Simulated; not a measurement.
# CO on a two-dimensional sheet of WS₂: a line through an energy map, part 4 of 4

One line of a two-coordinate grid on CO on a two-dimensional sheet of WS₂ (12 atoms of substrate and one adsorbate in a 2 × 2 cell): height of the CO axis above the plane of S9 is varied, at distance C13-O14 = 1.040 Å.

DFT PBE+D3(BJ), scalar-relativistic, plane waves, PAW. The steps go on from the part before.

### Step 10. Variant: ecutwfc 51.4 Ry, occupations.method tetrahedron, width left out

Input file input.yaml:

```yaml
crystal:
  lattice:
    - [6.3190913775, 1.0e-10, 0.0]
    - [-3.1595456888, 5.4724936617, 0.0]
    - [0.0, 0.0, 21.1521285952]
  atoms:
    - { symbol: S, position: [0.1666666667, 0.3333333333, 0.1891062633] }
    - { symbol: S, position: [0.1666666667, 0.8333333333, 0.1891062633] }
    - { symbol: S, position: [0.6666666667, 0.3333333333, 0.1891062633] }
    - { symbol: S, position: [0.6666666667, 0.8333333333, 0.1891062633] }
    - { symbol: W, position: [0.3333333333, 0.1666666667, 0.2636171675] }
    - { symbol: W, position: [0.3333333333, 0.6666666667, 0.2636171675] }
    - { symbol: W, position: [0.8333333333, 0.1666666667, 0.2636171675] }
    - { symbol: W, position: [0.8333333333, 0.6666666667, 0.2636171675] }
    - { symbol: S, position: [0.1666666667, 0.3333333333, 0.3381280784] }
    - { symbol: S, position: [0.1666666667, 0.8333333333, 0.3381280784] }
    - { symbol: S, position: [0.6666666667, 0.3333333333, 0.3381280784] }
    - { symbol: S, position: [0.6666666667, 0.8333333333, 0.3381280784] }
    - { symbol: C, position: [0.8343763548, 0.8333333333, 0.5083237154] }
    - { symbol: O, position: [0.9989569785, 0.8333333333, 0.5083237154] }
basis:
  ecutwfc: "51.4 Ry"
kpoints:
  mp_grid: { grid: [6, 6, 1] }
hamiltonian:
  xc: pbe
  pseudopotentials: { kind: paw, paw: { folder: soft_1 } }
  dispersion: d3bj
scf:
  occupations: { method: tetrahedron }
output:
  forces: true
  eigenvalues: true
efield:
  axis: 3
  dipole_correction: true
  ramp_width: 0.04
```

Started as:

```bash
$ dft run input.yaml --threads 2 --pin off --max-ram 6144MiB --backend cpu --events-out ev --progress --plain --runs-dir out
```

The log of the run:

```text
Warning: output.forces, output.stress, relax.cell or npt_langevin: where a Kohn–Sham band that disperses or a degenerate level is filled in part under the method tetrahedron, the forces or the stress that this run publishes need not agree with its energy (scf.occupations.method in the input reference, under Limitations); prefer a smearing scheme for the forces or the stress
Warning: RAYON_NUM_THREADS=2 ignored (pool sized by the plan → 2); use --threads N
band count auto-derived: 72 (N_el = 114.0; filled up to band 57; 71 by the electrons, moments and atoms)
Engine: dft, x86_64-unknown-linux-gnu
Pseudopotentials: kind: paw
Pseudopotential: S, paw, valence charge 6, recommended cutoff 420 eV (normal), <dir>
Pseudopotential: W, paw, valence charge 14, recommended cutoff 420 eV (normal), <dir>
Pseudopotential: C, paw, valence charge 4, recommended cutoff 420 eV (normal), <dir>
Pseudopotential: O, paw, valence charge 6, recommended cutoff 420 eV (normal), <dir>
Functional definition: PBE
  parameter kappa = 0.804
  parameter beta = 0.06672455060314922
  exchange = pbe_x(kappa = kappa, mu = beta*pi^2/3)
  correlation = pbe_c(beta = beta)
Crystal: 14 atoms, lattice volume = 731.466 Å³
Basis set: ecut = 699.3326265218916 eV, 30769 PW (Γ), exchange–correlation on 120×120×384 points (8 copies of the dense FFT grid, shifted against one another)
Bands: 72, of which v1, the nominal top of the filled ones, is band 57 counted from 1 (56 counted from 0)
Symmetry: 1 space group operations
Space group: P1 (ITA 1), of the structure as read, at distance tolerance 9.0e-5 Å
k-points: 20 of 36 (time reversal used)
Non-local potential: S, projectors of the file, l = 0: 2, l = 1: 2, l = 2: 1
Non-local potential: W, projectors of the file, l = 0: 3, l = 1: 2, l = 2: 2, l = 3: 1
Non-local potential: C, projectors of the file, l = 0: 2, l = 1: 2, l = 2: 1
Non-local potential: O, projectors of the file, l = 0: 2, l = 1: 2, l = 2: 1
PAW form: soft (Blöchl's): semilocal exchange-correlation on the pseudo side does not see the compensation charge
PAW one-centre angular grid: S, 110 points (default); XC on 64 Gauss nodes
PAW one-centre angular grid: W, 590 points (default); XC on 64 Gauss nodes
PAW one-centre angular grid: C, 110 points (default); XC on 64 Gauss nodes
PAW one-centre angular grid: O, 110 points (default); XC on 64 Gauss nodes
Initial wavefunctions: pseudopotential atomic-orbital guess
Functional: x = pbe(κ = 0.804, μ = 0.2195149727645171), c = pbe(β = 0.06672455060314922)
SCF iter   1: F=—  HF=-49592.835742 eV  |F-HF|=—  |Δ(HF+E_count)|=         —  Δρ=3.74e-2  dr2=8.90e0  ethr=3.10e-3  p=0.000 e·Å  D=4.37e-8 V/Å  ΔV_dip=-0.00 eV  dr2_dipole=2.67e-5  V_vac-E_F(+/−)=6.77/6.77 eV  ⟨swp⟩=8.7  Hψ=7825  notcnv=0  defer=1
efield: sawtooth ramp at fractional position 0.8287 (placed from the atoms, in the widest stretch of the axis that holds none; the zero of the levels goes with the place), width 0.0400; the density the first Hamiltonian is built on has a dipole p = 0.000 e·Å; the dipole correction subtracts the counter field D = 4.37e-8 V/Å, which shifts the + side's vacuum level by -0.00 eV against the − side's; the planar-averaged density in the ramp window peaks in size at 1.2e-7 e/Å³
preconditioner: auto → Resta (q_TF=auto, 2.001 Å⁻¹)  ε∞=2.8  [insulator: Δε(μ)=1.923 eV  Ē_g=9.080 eV  n_scr=84 (ndim 8)  ℏωp=12.3 eV  f_vac=0.618  ε∞_Penn≈2.8  vacuum switching on, ρ_ref=6.0e-3 e/Å³]
SCF iter   2: F=—  HF=-49590.342636 eV  |F-HF|=—  |Δ(HF+E_count)|=    2.49e0  Δρ=1.55e-2  dr2=1.82e0  ethr=3.10e-3  p=0.004 e·Å  D=9.60e-4 V/Å  ΔV_dip=-0.02 eV  dr2_dipole=4.86e-5  V_vac-E_F(+/−)=6.49/6.51 eV  ⟨swp⟩=3.0  Hψ=3349  notcnv=0  defer=169  κ⁻¹=1.0e0(r=1)
SCF iter   3: F=—  HF=-49590.007123 eV  |F-HF|=—  |Δ(HF+E_count)|=   3.36e-1  Δρ=8.21e-3  dr2=4.40e-1  ethr=1.60e-3  p=0.001 e·Å  D=3.15e-4 V/Å  ΔV_dip=-0.01 eV  dr2_dipole=8.50e-6  V_vac-E_F(+/−)=5.86/5.87 eV  ⟨swp⟩=3.0  Hψ=2455  notcnv=0  defer=169  κ⁻¹=2.5e-1(r=2)
SCF iter   4: F=—  HF=-49589.927275 eV  |F-HF|=—  |Δ(HF+E_count)|=   7.98e-2  Δρ=2.77e-3  dr2=3.87e-2  ethr=3.86e-4  p=0.004 e·Å  D=1.04e-3 V/Å  ΔV_dip=-0.02 eV  dr2_dipole=2.80e-5  V_vac-E_F(+/−)=5.81/5.84 eV  ⟨swp⟩=2.5  Hψ=2511  notcnv=0  defer=169  κ⁻¹=8.0e-3(r=3)
SCF iter   5: F=—  HF=-49589.924867 eV  |F-HF|=—  |Δ(HF+E_count)|=   2.41e-3  Δρ=1.01e-3  dr2=6.58e-3  ethr=3.40e-5  p=0.001 e·Å  D=3.54e-4 V/Å  ΔV_dip=-0.01 eV  dr2_dipole=5.13e-5  V_vac-E_F(+/−)=5.72/5.73 eV  ⟨swp⟩=2.0  Hψ=2346  notcnv=0  defer=169  κ⁻¹=3.5e-3(r=4)
SCF iter   6: F=—  HF=-49589.924800 eV  |F-HF|=—  |Δ(HF+E_count)|=   6.63e-5  Δρ=2.86e-4  dr2=6.22e-4  ethr=5.77e-6  p=0.004 e·Å  D=1.09e-3 V/Å  ΔV_dip=-0.02 eV  dr2_dipole=4.45e-5  V_vac-E_F(+/−)=5.69/5.72 eV  ⟨swp⟩=2.5  Hψ=2231  notcnv=0  defer=169  κ⁻¹=1.2e-4(r=5)
SCF iter   7: F=—  HF=-49589.924938 eV  |F-HF|=—  |Δ(HF+E_count)|=   1.37e-4  Δρ=1.75e-4  dr2=3.52e-4  ethr=5.46e-7  p=0.001 e·Å  D=2.76e-4 V/Å  ΔV_dip=-0.01 eV  dr2_dipole=4.49e-5  V_vac-E_F(+/−)=5.69/5.70 eV  ⟨swp⟩=3.0  Hψ=2144  notcnv=0  defer=169  κ⁻¹=4.8e-5(r=6)
SCF iter   8: F=—  HF=-49589.924992 eV  |F-HF|=—  |Δ(HF+E_count)|=   5.42e-5  Δρ=5.36e-5  dr2=1.83e-5  ethr=3.09e-7  p=0.002 e·Å  D=6.09e-4 V/Å  ΔV_dip=-0.01 eV  dr2_dipole=1.80e-7  V_vac-E_F(+/−)=5.68/5.69 eV  ⟨swp⟩=3.0  Hψ=2127  notcnv=0  defer=169  κ⁻¹=2.7e-6(r=7)
SCF iter   9: F=—  HF=-49589.925447 eV  |F-HF|=—  |Δ(HF+E_count)|=   4.55e-4  Δρ=1.83e-5  dr2=2.35e-6  ethr=1.61e-8  p=0.002 e·Å  D=5.66e-4 V/Å  ΔV_dip=-0.01 eV  dr2_dipole=3.41e-8  V_vac-E_F(+/−)=5.67/5.69 eV  ⟨swp⟩=3.0  Hψ=2303  notcnv=0  defer=169  κ⁻¹=3.4e-7(r=8)
SCF iter  10: F=—  HF=-49589.925447 eV  |F-HF|=—  |Δ(HF+E_count)|=   2.95e-7  Δρ=5.82e-6  dr2=2.81e-7  ethr=2.06e-9  p=0.002 e·Å  D=5.74e-4 V/Å  ΔV_dip=-0.01 eV  dr2_dipole=1.63e-9  V_vac-E_F(+/−)=5.67/5.69 eV  ⟨swp⟩=2.9  Hψ=2293  notcnv=0  defer=169  κ⁻¹=2.4e-7(r=8)
SCF iter  11: F=-49589.925447 eV  HF=-49589.925447 eV  |F-HF|=4.26e-9  |Δ(HF+E_count)|=   8.51e-9  Δρ=3.73e-6  dr2=8.86e-8  ethr=8.77e-11  p=0.002 e·Å  D=5.72e-4 V/Å  ΔV_dip=-0.01 eV  dr2_dipole=1.62e-11  V_vac-E_F(+/−)=5.67/5.69 eV  ⟨swp⟩=13.3  Hψ=7081  notcnv=0
SCF 1 converged in 11 iterations: F = -49589.925447 eV  dr2 = 8.86e-8
SCF converged after 11 iterations
Stability not checked: this state was not tested for a lower state beside it, because cold or Methfessel-Paxton smearing, or corrected tetrahedra, fill the levels in a way that the test cannot read (fill_not_monotonic; see scf.lower_state_search)
Free energy (F): -49589.925447 eV
Harris-Foulkes:  -49589.925447 eV  (|F-HF|=4.26e-9)
Internal energy: -49589.925447 eV  (E = F + TS)
E sigma→0 (E₀):  -49589.925447 eV
Fermi energy:    -0.554506 eV
Dipole field:    D = 0.000569 V/Å  (p = 0.002300 e·Å, saw-weighted, corrected)
Work function:   Φ+ = 5.6736 eV   Φ− = 5.6857 eV
Levels:          The Fermi level and band energies are counted from a zero that moves with the ramp; work functions are not
--- Per-component energies (eV) ---
  E_band       = -2060.864852
  E_kinetic    = 2786.983968
  E_local      = -68944.542156  (includes V_loc(G=0)·N_el)
  E_nonlocal   = 257.156284
  E_hartree    = 33175.291068
  E_xc         = -1898.009121
  E_vxc        = -1732.710125  (∫ρ·V_xc dr)
  E_paw        = -39443.286468  (= ΣΔE_a)
  E_vpaw       = -778.395476  (= ΣTr[D̂ρ^β])
  E_aug_tail   = 0.000110  (compensation charges beyond the density's cutoff)
  E_efield     = 0.000001  (sawtooth field / dipole correction)
  E_vefield    = 0.087291  (∫n·V_field dr)
  E_ewald      = 24480.335156
  E_disp       = -3.854289  (pairwise vdW)
  E_smearing   = -0.000000  (= −TS)
  E_closure    = -0.000000  (closes the sum)
  Σ components = -49589.925447   (vs F -49589.925447, Δ=0.00e0)
--- Forces (eV/Å), atoms counted from 1 ---
  atom   1  S      0.00002004     0.00016663     0.00316739
  atom   2  S      0.00025674    -0.00018843     0.00228063
  atom   3  S     -0.00008886     0.00012405     0.00316649
  atom   4  S     -0.00012392    -0.00021002     0.00079679
  atom   5  W     -0.00201522    -0.00049771     0.00391709
  atom   6  W      0.00259920     0.00010485     0.00582503
  atom   7  W      0.00263079    -0.00392857     0.00433452
  atom   8  W     -0.00307852     0.00342573     0.00256210
  atom   9  S     -0.00006619    -0.00172722     0.01171686
  atom  10  S      0.00624795     0.00176531    -0.00110711
  atom  11  S     -0.00035154     0.00006222     0.01329459
  atom  12  S     -0.00459991     0.00201690    -0.00326261
  atom  13  C    -15.89817104    -0.00051744    -0.03015058
  atom  14  O     15.89670984    -0.00059689    -0.01653626
  max |Σ_I F_I| component: 3.07e-5 eV/Å
--- Band table (eV; the first three rows and the last of 20) ---
  k-point 0: bands = ["-74.5089", "-74.4909", "-74.4903", "-74.4897", "-38.9550", "-38.9546", "-38.9543", "-38.7742", "-38.7077", "-38.7071", "-38.7067", "-38.6813", "-38.6811", "-38.6808", "-38.5964", "-38.5964", "-25.4644", "-15.3878", "-13.7515", "-13.1958", "-13.1956", "-13.1945", "-12.9706", "-12.9704", "-12.9693", "-8.8986", "-7.5393", "-7.5209", "-7.1007", "-7.0999", "-7.0993", "-6.9721", "-5.7708", "-5.7697", "-5.7692", "-5.0126", "-5.0110", "-5.0099", "-3.9542", "-3.9540", "-3.9537", "-3.6677", "-3.3696", "-3.3696", "-2.7495", "-2.7488", "-2.7478", "-2.7132", "-2.1223", "-2.1222", "-1.7698", "-1.7694", "-1.7691", "-1.5041", "-1.5038", "-1.5021", "-0.6766", "2.3847", "2.3849", "2.3987", "2.3989", "2.3993", "2.5163", "2.5166", "2.8127", "2.8138", "2.8154", "3.4680", "3.4815", "3.4953", "4.0555", "4.0631"]
  k-point 1: bands = ["-74.5077", "-74.4918", "-74.4903", "-74.4901", "-38.9417", "-38.9415", "-38.9313", "-38.7697", "-38.7117", "-38.7072", "-38.7071", "-38.6947", "-38.6946", "-38.6754", "-38.6211", "-38.6021", "-25.4643", "-15.2703", "-13.7077", "-13.3911", "-13.2041", "-13.2033", "-13.0338", "-12.9640", "-12.9633", "-8.8988", "-7.5373", "-7.5219", "-6.9411", "-6.9403", "-6.8837", "-6.8325", "-5.7949", "-5.7944", "-5.5932", "-4.9928", "-4.9645", "-4.9636", "-3.9939", "-3.9928", "-3.8659", "-3.6748", "-3.6655", "-3.2542", "-3.0952", "-2.7047", "-2.7024", "-2.6893", "-2.4156", "-2.4148", "-2.3071", "-1.9552", "-1.8501", "-1.6744", "-1.2569", "-1.2566", "-0.7278", "2.2226", "2.2703", "2.2834", "2.2906", "2.2922", "2.4123", "2.4906", "2.6011", "2.7987", "2.8006", "3.4075", "3.5744", "3.5960", "3.8996", "3.9375"]
  k-point 2: bands = ["-74.5043", "-74.4950", "-74.4903", "-74.4902", "-38.9100", "-38.9099", "-38.8671", "-38.7575", "-38.7276", "-38.7274", "-38.7240", "-38.7072", "-38.7072", "-38.6880", "-38.6600", "-38.6177", "-25.4643", "-14.9353", "-13.8708", "-13.5830", "-13.2206", "-13.2199", "-13.1970", "-12.9510", "-12.9503", "-8.8991", "-7.5347", "-7.5240", "-6.5539", "-6.5535", "-6.4551", "-6.3675", "-5.8402", "-5.8400", "-5.1144", "-5.0718", "-4.8369", "-4.8357", "-4.3779", "-4.0914", "-4.0885", "-3.7948", "-3.6104", "-3.6007", "-3.3520", "-3.3499", "-2.9369", "-2.7371", "-2.5843", "-2.5816", "-2.5222", "-2.1045", "-1.9715", "-1.7948", "-1.1643", "-1.1640", "-0.9744", "1.7928", "2.0222", "2.0258", "2.0282", "2.0639", "2.1894", "2.2962", "2.8259", "2.8282", "3.0942", "3.1034", "3.1109", "3.1146", "3.9516", "4.0043"]
  k-point 19: bands = ["-74.4999", "-74.4994", "-74.4906", "-74.4900", "-38.8889", "-38.8885", "-38.7785", "-38.7779", "-38.7497", "-38.7491", "-38.7410", "-38.7406", "-38.7074", "-38.7070", "-38.6391", "-38.6387", "-25.4643", "-14.4372", "-14.4361", "-13.4000", "-13.3988", "-13.2288", "-13.2281", "-12.9445", "-12.9437", "-8.9017", "-7.5330", "-7.5225", "-6.3024", "-6.3014", "-6.0782", "-6.0760", "-5.8611", "-5.8609", "-5.0478", "-5.0467", "-4.7046", "-4.7044", "-4.4629", "-4.4570", "-4.1479", "-4.1410", "-3.8925", "-3.8892", "-3.6148", "-3.2130", "-3.2124", "-2.5117", "-2.5071", "-2.5068", "-2.5055", "-2.2493", "-2.2381", "-1.4596", "-1.4568", "-1.1533", "-1.1531", "1.7275", "1.7324", "1.8920", "1.8944", "2.0270", "2.0282", "2.6437", "2.6486", "2.8428", "2.8459", "2.8520", "2.8587", "3.5990", "3.5995", "3.9888"]
```

Wall time 48 s (2 threads of Intel Xeon 6975P-C (Granite Rapids), shared host); peak memory 2.6 GiB.

| run | ending | energy change | gap (eV) | force (eV/Å) | cycles | time |
| --- | --- | --- | --- | --- | --- | --- |
| step 9 | converged | 0 | 1.92 | 15.98 | 12 | 35 s |
| variant | converged | -1.8 meV/atom (σ→0) | 1.92 | 15.90 | 11 | 48 s |

Changing the cutoff and smearing moves the energy by -1.8 meV/atom (σ→0 values), and the largest force goes from 15.98 to 15.90 eV/Å. 

### Step 11. Results

The summary covers parts 1 to 4.

| height of the CO axis above the plane of S9 (Å) | step | energy (eV) | slope (eV per Å) |
| --- | --- | --- | --- |
| 1.12 | 3 | 10.1 | −15.8 |
| 1.44 | 4 | 5.9 | −11.2 |
| 1.76 | 5 | 3.0 | −7.1 |
| 2.08 | 6 | 1.3 | −3.8 |
| 2.60 | 7 | 0.22 | −0.9 |
| 3.00 | 8 | 0.024 | −0.2 |
| 3.60 | 9 | 0.0 | 0.0 |

Energies count from the lowest point of the line. Slopes come from the forces (and the stress, where the cell changes), not from differences of energies.

| run | outcome |
| --- | --- |
| step 10, run with ecutwfc 51.4 Ry, occupations.method tetrahedron, width left out (against step 9) | -1.8 meV/atom; the largest force goes from 15.98 to 15.90 eV/Å |

The lowest point computed is at the end of the line, 3.60 Å, but the slope there points inward, so the minimum lies between it and the next point. The highest point computed, at 1.12 Å, lies 10.1 eV above the lowest. This is one cut through a surface in two coordinates; the map's lowest point lies off it. The gap on the mesh closes on part of the grid. The runs have no spin polarisation; an open-shell atom or a torn bond's fragment regains its moment more than about 2.3 Å from its partners, so points where that holds lie too high, by up to some tenths of an eV; an intact closed-shell molecule is not affected. Spin-orbit coupling is left out, which matters for the bands of W. The final runs have no spin polarisation, so a magnetic state may lie lower. 

The gaps are Kohn-Sham values of a semilocal functional, not quasiparticle or optical gaps. Such gaps usually fall short of the measured ones.
